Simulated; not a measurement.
# Sn: a two-dimensional strain map, part 2 of 3

The task, for Sn: map the energy over biaxial and axial strain.

DFT PBE, scalar-relativistic, plane waves, PAW. The steps go on from the part before.

## 12. p = -0.080, q = -0.040

Contents of input.yaml:

```yaml
crystal:
  lattice:
    - [-2.7049292189, 2.7049292189, 1.5353299093]
    - [2.7049292189, -2.7049292189, 1.5353299093]
    - [2.7049292189, 2.7049292189, -1.5353299093]
  atoms:
    - { symbol: Sn, position: [0.75, 0.25, 0.5] }
    - { symbol: Sn, position: [0.0, 0.0, 0.0] }
basis:
  ecutwfc: 420
kpoints:
  mp_grid: { grid: [16, 16, 16] }
hamiltonian:
  xc: pbe
scf:
  occupations: { method: gaussian, width: 0.15 }
output:
  forces: true
  stress: true
  eigenvalues: true
```

Run with:

```console
$ dft run input.yaml --threads 1 --pin off --max-ram 2560MiB --backend cpu --events-out ev --progress --plain --runs-dir out
```

Output, shortened:

```text
[...]
SCF converged after 7 iterations
Free energy (F): -12047.734801 eV
[...]
E sigma→0 (E₀):  -12047.730536 eV
Entropy (-TS):   -0.008530 eV (-4.265 meV/atom)
Fermi energy:    13.926012 eV
[...]
--- Forces (eV/Å), atoms counted from 1 ---
  atom   1  Sn     0.00000000     0.00000000     0.00000000
  atom   2  Sn     0.00000000     0.00000000     0.00000000
[...]
--- Stress (GPa, compression-positive) ---
       22.207003       0.000000       0.000000
        0.000000      22.207003      -0.000000
        0.000000       0.000000      15.611831
  P = ⅓ Tr σ = 20.0086 GPa (200.086 kbar)
--- Band table (eV; the first three rows and the last of 349) ---
  k-point 0: bands = ["-8.2188", "-8.0176", "-7.9780", "-7.8967", "-7.7021", "-7.7021", "-7.6782", "-7.6782", "-7.5053", "-7.3259", "1.1764", "11.3579", "11.5327", "11.5327", "16.7141", "21.4267", "21.4800", "21.4800"]
[...]
```

Wall time 7.6 s (1 thread of Intel Xeon 6975P-C (Granite Rapids), shared host); peak memory 0.53 GiB.

## 13. p = -0.080, q = 0.040

input.yaml: that of step 12 with these lines changed.

```diff
@@ -2,5 +2,5 @@
   lattice:
-    - [-2.7049292189, 2.7049292189, 1.5353299093]
-    - [2.7049292189, -2.7049292189, 1.5353299093]
-    - [2.7049292189, 2.7049292189, -1.5353299093]
+    - [-2.7049292189, 2.7049292189, 1.6632740685]
+    - [2.7049292189, -2.7049292189, 1.6632740685]
+    - [2.7049292189, 2.7049292189, -1.6632740685]
   atoms:
```

Run with:

```console
$ dft run input.yaml --threads 1 --pin off --max-ram 2560MiB --backend cpu --events-out ev --progress --plain --runs-dir out
```

Output, shortened:

```text
Warning: RAYON_NUM_THREADS=1 ignored (pool sized by the plan → 1); use --threads N
[...]
Pseudopotentials: kind: paw
Pseudopotential: Sn, paw, valence charge 14, recommended cutoff 420 eV (normal), Sn.paw
Functional definition: PBE
[...]
Crystal: 2 atoms, lattice volume = 48.678 Å³
Basis set: ecut = 420 eV, 933 PW (Γ), exchange–correlation on 60×60×60 points (8 copies of the dense FFT grid, shifted against one another)
[...]
  atom   2  Sn     0.00000000     0.00000000     0.00000000
[...]
--- Stress (GPa, compression-positive) ---
       16.103888       0.000000       0.000000
        0.000000      16.103888       0.000000
       -0.000000      -0.000000       5.005505
  P = ⅓ Tr σ = 12.4044 GPa (124.044 kbar)
--- Band table (eV; the first three rows and the last of 349) ---
  k-point 0: bands = ["-9.4818", "-9.2953", "-9.1880", "-9.1196", "-9.0566", "-9.0566", "-9.0204", "-9.0204", "-8.8325", "-8.6744", "0.4481", "10.5396", "10.6985", "10.6985", "15.7808", "18.2928", "18.3677", "19.9537"]
[...]
```

It took 7.7 s on 1 thread of Intel Xeon 6975P-C (Granite Rapids), shared host; peak memory 0.54 GiB.

## 14. p = -0.040, q = -0.080

input.yaml: that of step 13 with these lines changed.

```diff
@@ -2,5 +2,5 @@
   lattice:
-    - [-2.7049292189, 2.7049292189, 1.6632740685]
-    - [2.7049292189, -2.7049292189, 1.6632740685]
-    - [2.7049292189, 2.7049292189, -1.6632740685]
+    - [-2.8225348371, 2.8225348371, 1.4713578298]
+    - [2.8225348371, -2.8225348371, 1.4713578298]
+    - [2.8225348371, 2.8225348371, -1.4713578298]
   atoms:
```

Run with:

```console
$ dft run input.yaml --threads 1 --pin off --max-ram 2560MiB --backend cpu --events-out ev --progress --plain --runs-dir out
```

Output, shortened:

```text
[...]
SCF converged after 6 iterations
Free energy (F): -12047.960879 eV
[...]
E sigma→0 (E₀):  -12047.956358 eV
Entropy (-TS):   -0.009042 eV (-4.521 meV/atom)
Fermi energy:    13.104541 eV
[...]
--- Forces (eV/Å), atoms counted from 1 ---
  atom   1  Sn     0.00000000     0.00000000     0.00000000
  atom   2  Sn     0.00000000     0.00000000     0.00000000
[...]
--- Stress (GPa, compression-positive) ---
       12.993620      -0.000000       0.000000
       -0.000000      12.993620       0.000000
        0.000000       0.000000      18.102050
  P = ⅓ Tr σ = 14.6964 GPa (146.964 kbar)
--- Band table (eV; the first three rows and the last of 349) ---
  k-point 0: bands = ["-8.7996", "-8.7502", "-8.6835", "-8.6329", "-8.3568", "-8.3568", "-8.3463", "-8.3463", "-8.2511", "-8.1012", "0.7906", "9.4304", "10.5156", "10.5156", "15.6798", "19.6294", "19.6294", "21.7814"]
[...]
```

Run time: 7 s. Hardware: 1 thread of Intel Xeon 6975P-C (Granite Rapids), shared host; peak memory 0.53 GiB.

## 15. At p = -0.040, q = 0.000

Contents of input.yaml:

```yaml
crystal:
  lattice:
    - [-2.8225348371, 2.8225348371, 1.5993019889]
    - [2.8225348371, -2.8225348371, 1.5993019889]
    - [2.8225348371, 2.8225348371, -1.5993019889]
  atoms:
    - { symbol: Sn, position: [0.75, 0.25, 0.5] }
    - { symbol: Sn, position: [0.0, 0.0, 0.0] }
basis:
  ecutwfc: 420
kpoints:
  mp_grid: { grid: [16, 16, 16] }
hamiltonian:
  xc: pbe
scf:
  occupations: { method: gaussian, width: 0.15 }
output:
  forces: true
  stress: true
  eigenvalues: true
  write_density: true
  write_potential: true
  elf: true
  volumetric_format: npy
```

Run with:

```console
$ dft run input.yaml --threads 1 --pin off --max-ram 2560MiB --backend cpu --events-out ev --progress --plain --runs-dir out
```

Output, shortened:

```text
[...]
SCF converged after 7 iterations
Free energy (F): -12048.217721 eV
[...]
E sigma→0 (E₀):  -12048.213478 eV
Entropy (-TS):   -0.008486 eV (-4.243 meV/atom)
Fermi energy:    11.753916 eV
[...]
--- Forces (eV/Å), atoms counted from 1 ---
  atom   1  Sn     0.00000000    -0.00000000     0.00000000
  atom   2  Sn     0.00000000    -0.00000000     0.00000000
[...]
--- Stress (GPa, compression-positive) ---
        8.242160      -0.000000      -0.000000
       -0.000000       8.242160      -0.000000
       -0.000000       0.000000       4.356055
  P = ⅓ Tr σ = 6.9468 GPa (69.468 kbar)
--- Band table (eV; the first three rows and the last of 349) ---
  k-point 0: bands = ["-10.0690", "-9.9154", "-9.9086", "-9.8443", "-9.7132", "-9.7132", "-9.6957", "-9.6957", "-9.5708", "-9.4374", "0.1005", "8.7081", "9.7264", "9.7264", "14.7436", "18.4065", "18.4944", "18.5961"]
[...]
```

It took 11 s on 1 thread of Intel Xeon 6975P-C (Granite Rapids), shared host; peak memory 0.53 GiB.

Axes a, b and c in the maps are those of this run's conventional cell (a, b, c = 5.645, 5.645, 3.199 Å).

Density in a lattice plane of the grid's cell (edges 5.65 and 3.20 Å, at 0.000 of the third edge), which holds Sn.

Ten even steps from '0' (0.10 e/Å³) to '9' (16.61 e/Å³):
```
752000000012221000000025
221000000025752000000012
000000000137973100000000
000000000025752000000000
000000000012221000000000
000000000000000000000000
000000000000000000000000
000000000000000000000000
000000000000000000000000
221000000000000000000012
752000000000000000000025
973100000000000000000137
```
Columns run along the first of these edges and rows up along the second, over one cell in 24 and 12 even steps from the bottom left corner. Atoms in the plane (fractional): Sn at (0.50, 0.75), Sn at (0.00, 0.00).

ELF in the same plane.

Values, 6 rows by 12 columns:
```
0.10 0.23 0.36 0.54 0.33 0.11 0.01 0.11 0.33 0.54 0.36 0.23
0.33 0.34 0.42 0.45 0.33 0.11 0.01 0.11 0.33 0.45 0.42 0.34
0.41 0.37 0.26 0.25 0.32 0.33 0.30 0.33 0.32 0.25 0.26 0.37
0.33 0.33 0.30 0.18 0.25 0.36 0.39 0.36 0.25 0.18 0.30 0.33
0.10 0.24 0.33 0.36 0.35 0.38 0.39 0.38 0.35 0.36 0.33 0.24
0.00 0.06 0.32 0.51 0.40 0.32 0.30 0.32 0.40 0.51 0.32 0.06
```
Columns run along the first of these edges and rows up along the second, over one cell in 12 and 6 even steps from the bottom left corner. Atoms in the plane (fractional): Sn at (0.50, 0.75), Sn at (0.00, 0.00).

Both are smooth fields of the valence electrons: close to the nuclei they are not physical.

The highest ELF values outside the cores: 0.55 on the Sn–Sn line, 1.5 Å from Sn.

## 16. p = -0.040, q = 0.080

input.yaml: that of step 15 with these lines changed.

```diff
@@ -2,5 +2,5 @@
   lattice:
-    - [-2.8225348371, 2.8225348371, 1.5993019889]
-    - [2.8225348371, -2.8225348371, 1.5993019889]
-    - [2.8225348371, 2.8225348371, -1.5993019889]
+    - [-2.8225348371, 2.8225348371, 1.727246148]
+    - [2.8225348371, -2.8225348371, 1.727246148]
+    - [2.8225348371, 2.8225348371, -1.727246148]
   atoms:
```

Run with:

```console
$ dft run input.yaml --threads 1 --pin off --max-ram 2560MiB --backend cpu --events-out ev --progress --plain --runs-dir out
```

Output, shortened:

```text
[...]
SCF converged after 6 iterations
Free energy (F): -12048.249356 eV
[...]
E sigma→0 (E₀):  -12048.244757 eV
Entropy (-TS):   -0.009198 eV (-4.599 meV/atom)
Fermi energy:    10.544382 eV
[...]
--- Forces (eV/Å), atoms counted from 1 ---
  atom   1  Sn     0.00000000    -0.00000000     0.00000000
  atom   2  Sn     0.00000000     0.00000000     0.00000000
[...]
--- Stress (GPa, compression-positive) ---
        4.630125       0.000000       0.000000
        0.000000       4.630125       0.000000
        0.000000       0.000000      -1.095445
  P = ⅓ Tr σ = 2.7216 GPa (27.216 kbar)
--- Band table (eV; the first three rows and the last of 349) ---
  k-point 0: bands = ["-11.1713", "-11.0297", "-10.9785", "-10.9249", "-10.8814", "-10.8814", "-10.8555", "-10.8555", "-10.7170", "-10.5983", "-0.5293", "7.9866", "9.0012", "9.0012", "13.9540", "15.7164", "15.8035", "17.2746"]
[...]
```

It took 11 s on 1 thread of Intel Xeon 6975P-C (Granite Rapids), shared host; peak memory 0.55 GiB.

The maps below are laid out on this run's own conventional cell (a, b, c = 5.645, 5.645, 3.454 Å).

Density in a lattice plane of the grid's cell (edges 5.65 and 3.45 Å, at 0.000 of the third edge), which holds Sn.

Ten even steps from '0' (0.08 e/Å³) to '9' (16.61 e/Å³):
```
652000000011211000000025
210000000025652000000001
000000000137973100000000
000000000025652000000000
000000000011211000000000
000000000000000000000000
000000000000000000000000
000000000000000000000000
000000000000000000000000
210000000000000000000001
652000000000000000000025
973100000000000000000137
```
Columns run along the first of these edges and rows up along the second, over one cell in 24 and 12 even steps from the bottom left corner. Atoms in the plane (fractional): Sn at (0.50, 0.75), Sn at (0.00, 0.00).

ELF in the same plane.

Values, 8 rows by 12 columns:
```
0.04 0.18 0.35 0.55 0.35 0.18 0.04 0.18 0.35 0.55 0.35 0.18
0.31 0.33 0.42 0.51 0.33 0.07 0.00 0.07 0.33 0.51 0.42 0.33
0.36 0.38 0.39 0.41 0.33 0.19 0.04 0.19 0.33 0.41 0.39 0.38
0.35 0.31 0.22 0.24 0.33 0.33 0.32 0.33 0.33 0.24 0.22 0.31
0.36 0.35 0.25 0.15 0.25 0.35 0.35 0.35 0.25 0.15 0.25 0.35
0.31 0.33 0.33 0.24 0.23 0.31 0.35 0.31 0.23 0.24 0.33 0.33
0.04 0.18 0.33 0.41 0.39 0.37 0.35 0.37 0.39 0.41 0.33 0.18
0.00 0.06 0.33 0.51 0.42 0.33 0.32 0.33 0.42 0.51 0.33 0.06
```
Columns run along the first of these edges and rows up along the second, over one cell in 12 and 8 even steps from the bottom left corner. Atoms in the plane (fractional): Sn at (0.50, 0.75), Sn at (0.00, 0.00).

Both are smooth fields of the valence electrons: close to the nuclei they are not physical.

The highest ELF values outside the cores: 0.56 on the Sn–Sn line, 1.5 Å from Sn.

## 17. Point p = 0.000, q = -0.040

Contents of input.yaml:

```yaml
crystal:
  lattice:
    - [-2.9401404553, 2.9401404553, 1.5353299093]
    - [2.9401404553, -2.9401404553, 1.5353299093]
    - [2.9401404553, 2.9401404553, -1.5353299093]
  atoms:
    - { symbol: Sn, position: [0.75, 0.25, 0.5] }
    - { symbol: Sn, position: [0.0, 0.0, 0.0] }
basis:
  ecutwfc: 420
kpoints:
  mp_grid: { grid: [16, 16, 16] }
hamiltonian:
  xc: pbe
scf:
  occupations: { method: gaussian, width: 0.15 }
output:
  forces: true
  stress: true
  eigenvalues: true
```

Run with:

```console
$ dft run input.yaml --threads 1 --pin off --max-ram 2560MiB --backend cpu --events-out ev --progress --plain --runs-dir out
```

Output, shortened:

```text
[...]
SCF converged after 6 iterations
Free energy (F): -12048.298637 eV
[...]
E sigma→0 (E₀):  -12048.293570 eV
Entropy (-TS):   -0.010132 eV (-5.066 meV/atom)
Fermi energy:    11.053200 eV
[...]
--- Forces (eV/Å), atoms counted from 1 ---
  atom   1  Sn     0.00000000     0.00000000     0.00000000
  atom   2  Sn    -0.00000000     0.00000000     0.00000000
[...]
--- Stress (GPa, compression-positive) ---
        2.848474      -0.000000       0.000000
       -0.000000       2.848474       0.000000
        0.000000       0.000000       5.898810
  P = ⅓ Tr σ = 3.8653 GPa (38.653 kbar)
--- Band table (eV; the first three rows and the last of 349) ---
  k-point 0: bands = ["-10.5979", "-10.5646", "-10.5109", "-10.4728", "-10.2914", "-10.2914", "-10.2835", "-10.2835", "-10.2164", "-10.1059", "-0.2291", "7.0741", "8.8788", "8.8788", "13.8720", "17.0375", "17.0375", "18.7441"]
[...]
```

Run time: 8.1 s. Hardware: 1 thread of Intel Xeon 6975P-C (Granite Rapids), shared host; peak memory 0.55 GiB.

## 18. Point p = 0.000, q = 0.040

input.yaml: that of step 17 with these lines changed.

```diff
@@ -2,5 +2,5 @@
   lattice:
-    - [-2.9401404553, 2.9401404553, 1.5353299093]
-    - [2.9401404553, -2.9401404553, 1.5353299093]
-    - [2.9401404553, 2.9401404553, -1.5353299093]
+    - [-2.9401404553, 2.9401404553, 1.6632740685]
+    - [2.9401404553, -2.9401404553, 1.6632740685]
+    - [2.9401404553, 2.9401404553, -1.6632740685]
   atoms:
```

Run with:

```console
$ dft run input.yaml --threads 1 --pin off --max-ram 2560MiB --backend cpu --events-out ev --progress --plain --runs-dir out
```

Output, shortened:

```text
[...]
SCF converged after 6 iterations
Free energy (F): -12048.335856 eV
[...]
E sigma→0 (E₀):  -12048.330733 eV
Entropy (-TS):   -0.010244 eV (-5.122 meV/atom)
Fermi energy:    9.913752 eV
[...]
--- Forces (eV/Å), atoms counted from 1 ---
  atom   1  Sn     0.00000000    -0.00000000     0.00000000
  atom   2  Sn     0.00000000    -0.00000000     0.00000000
[...]
--- Stress (GPa, compression-positive) ---
        0.327946       0.000000       0.000000
        0.000000       0.327946       0.000000
        0.000000       0.000000      -1.839492
  P = ⅓ Tr σ = -0.3945 GPa (-3.945 kbar)
--- Band table (eV; the first three rows and the last of 349) ---
  k-point 0: bands = ["-11.7031", "-11.5999", "-11.5881", "-11.5501", "-11.4610", "-11.4610", "-11.4482", "-11.4482", "-11.3557", "-11.2565", "-0.8223", "6.4475", "8.1948", "8.1948", "13.0800", "15.8266", "15.9167", "16.0934"]
[...]
```

Run time: 8.5 s. Hardware: 1 thread of Intel Xeon 6975P-C (Granite Rapids), shared host; peak memory 0.57 GiB.

## 19. Point p = 0.040, q = -0.080

input.yaml: that of step 18 with these lines changed.

```diff
@@ -2,5 +2,5 @@
   lattice:
-    - [-2.9401404553, 2.9401404553, 1.6632740685]
-    - [2.9401404553, -2.9401404553, 1.6632740685]
-    - [2.9401404553, 2.9401404553, -1.6632740685]
+    - [-3.0577460735, 3.0577460735, 1.4713578298]
+    - [3.0577460735, -3.0577460735, 1.4713578298]
+    - [3.0577460735, 3.0577460735, -1.4713578298]
   atoms:
```

Run with:

```console
$ dft run input.yaml --threads 1 --pin off --max-ram 2560MiB --backend cpu --events-out ev --progress --plain --runs-dir out
```

Output, shortened:

```text
[...]
SCF converged after 6 iterations
Free energy (F): -12048.214901 eV
[...]
E sigma→0 (E₀):  -12048.208548 eV
Entropy (-TS):   -0.012707 eV (-6.354 meV/atom)
Fermi energy:    10.532443 eV
[...]
--- Forces (eV/Å), atoms counted from 1 ---
  atom   1  Sn    -0.00000000    -0.00000000     0.00000000
  atom   2  Sn    -0.00000000     0.00000000     0.00000000
[...]
--- Stress (GPa, compression-positive) ---
       -0.418744       0.000000      -0.000000
        0.000000      -0.418744      -0.000000
        0.000000       0.000000       9.393305
  P = ⅓ Tr σ = 2.8519 GPa (28.519 kbar)
--- Band table (eV; the first three rows and the last of 349) ---
  k-point 0: bands = ["-11.1773", "-11.1360", "-11.0730", "-10.9718", "-10.7949", "-10.7949", "-10.7916", "-10.7916", "-10.7810", "-10.6906", "-0.5526", "5.6066", "8.1343", "8.1343", "13.1392", "15.5228", "15.5228", "18.7537"]
[...]
```

Wall time 8.2 s (1 thread of Intel Xeon 6975P-C (Granite Rapids), shared host); peak memory 0.56 GiB.

## 20. At p = 0.040, q = 0.000

input.yaml: that of step 19 with these lines changed.

```diff
@@ -2,5 +2,5 @@
   lattice:
-    - [-3.0577460735, 3.0577460735, 1.4713578298]
-    - [3.0577460735, -3.0577460735, 1.4713578298]
-    - [3.0577460735, 3.0577460735, -1.4713578298]
+    - [-3.0577460735, 3.0577460735, 1.5993019889]
+    - [3.0577460735, -3.0577460735, 1.5993019889]
+    - [3.0577460735, 3.0577460735, -1.5993019889]
   atoms:
```

Run with:

```console
$ dft run input.yaml --threads 1 --pin off --max-ram 2560MiB --backend cpu --events-out ev --progress --plain --runs-dir out
```

Output, shortened:

```text
[...]
SCF converged after 6 iterations
Free energy (F): -12048.321960 eV
[...]
E sigma→0 (E₀):  -12048.316225 eV
Entropy (-TS):   -0.011470 eV (-5.735 meV/atom)
Fermi energy:    9.319024 eV
[...]
--- Forces (eV/Å), atoms counted from 1 ---
  atom   1  Sn    -0.00000000    -0.00000000     0.00000000
  atom   2  Sn    -0.00000000     0.00000000     0.00000000
[...]
--- Stress (GPa, compression-positive) ---
       -2.718547      -0.000000      -0.000000
       -0.000000      -2.718547       0.000000
        0.000000      -0.000000      -0.901860
  P = ⅓ Tr σ = -2.1130 GPa (-21.130 kbar)
--- Band table (eV; the first three rows and the last of 349) ---
  k-point 0: bands = ["-12.1836", "-12.1607", "-12.1186", "-12.0911", "-11.9713", "-11.9713", "-11.9653", "-11.9653", "-11.9185", "-11.8369", "-1.1069", "5.0652", "7.4840", "7.4840", "12.3379", "14.7710", "14.7710", "16.1351"]
[...]
```

Wall time 8.7 s (1 thread of Intel Xeon 6975P-C (Granite Rapids), shared host); peak memory 0.58 GiB.

[end of part 2 of 3]
